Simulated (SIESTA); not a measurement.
Runs of SIESTA 5.4.2 on HfB. Symmetry: Fm-3m, No. 225, cubic system. Conventional cell: a = 4.620 Å, b = 4.620 Å, c = 4.620 Å, α = 90.00°, β = 90.00°, γ = 90.00°. Around Hf (site symmetry m-3m) lie 6 B at 2.31 Å. Around B (site symmetry m-3m) lie 6 Hf at 2.31 Å. 

| task | level | potentials or basis | cell | k mesh | force tolerance | optimiser | stress tolerance (GPa) | grid cutoff | energy shift | gap on the mesh (eV) | pressure (GPa) | relaxed volume (Å³/atom) |
| --- | --- | --- | --- | --- | --- | --- | --- | --- | --- | --- | --- | --- |
| relaxation of cell and atoms | PBEsol | PseudoDojo 0.4 standard (PBEsol files), DZP (energy shift 0.003 Ry; two zetas on semicore shells) | relaxed | 8 × 8 × 8 | 0.02 eV/Å | - | - | 800 Ry | 0.003 Ry | none | 0.1 | 13.81 |
| relaxation of the atoms | PBEGcGxLO | PseudoDojo 0.4 standard (PBE files), TZP (energy shift 0.01 Ry) | atoms relaxed | 10 × 10 × 10 | 0.02 eV/Å | - | - | 800 Ry | 0.01 Ry | none | 22.7 | - |
| band structure | PBE | PseudoDojo 0.4 standard (PBE files), DZP (energy shift 0.003 Ry; two zetas on semicore shells) | as given | 10 × 10 × 10 | - | - | - | 800 Ry | 0.003 Ry | none | 31.7 | - |
| relaxation of cell and atoms | PBEsol | PseudoDojo 0.5 standard (PBE files), DZP (energy shift 0.002 Ry) | relaxed | 8 × 8 × 8 | 0.01 eV/Å | Broyden | 0.05 | 1200 Ry | 0.002 Ry | none | 0.0 | (a) |
| relaxation of cell and atoms | APBE | PseudoDojo 0.4 standard (PBE files), DZP (energy shift 0.002 Ry) | relaxed | 8 × 8 × 8 | 0.01 eV/Å | Broyden | 0.05 | 1200 Ry | 0.002 Ry | none | 0.0 | 14.31 |
| single point | PBE | PseudoDojo 0.4 standard (PBE files), DZP (energy shift 0.002 Ry) | as given | 10 × 10 × 10 | - | - | - | 800 Ry | 0.002 Ry | none | 31.8 | - |

Alike in all rows: no spin polarisation; smearing fermi-dirac 0.05 eV.

Fill in the values left out.

(a) 13.86.

Caveats: the basis of atomic orbitals isn't converged, which shifts pressures, moduli and gaps; semicore shells carry a single zeta, which can move pressures by several GPa and volumes by a few percent (some runs); the potentials were made for another functional, which shifts forces and pressure (some runs); short orbitals over semicore shells can move pressures by several GPa (some runs); the pressure on the cell as given is tens of GPa (some runs); the volume moved by +12 % from the deposited cell, more than functionals usually miss (some runs); the volume moved by over 15 % (some runs).

A k mesh can miss the band edges, and the runs leave out spin-orbit coupling on Hf.

A gap of «none» marks a metal or a gap under the smearing width.

Not every run made on this cell is shown here.

Wall times with 2 atoms in the input: PBEGcGxLO relaxation, 73 s; PBE band structure, 1.7 min; PBE single point, 2.1 min; PBEsol cell relaxation (2 runs), 4 to 10 min each; APBE cell relaxation, 12 min. They ran on one thread of Arm Neoverse V1 or Arm Neoverse V2. Launch command of the longest: `siesta HfB.fdf > HfB.out 2>&1`. The times give a sense of scale, and aren't a controlled comparison. The hosts were shared, so the times are rough.
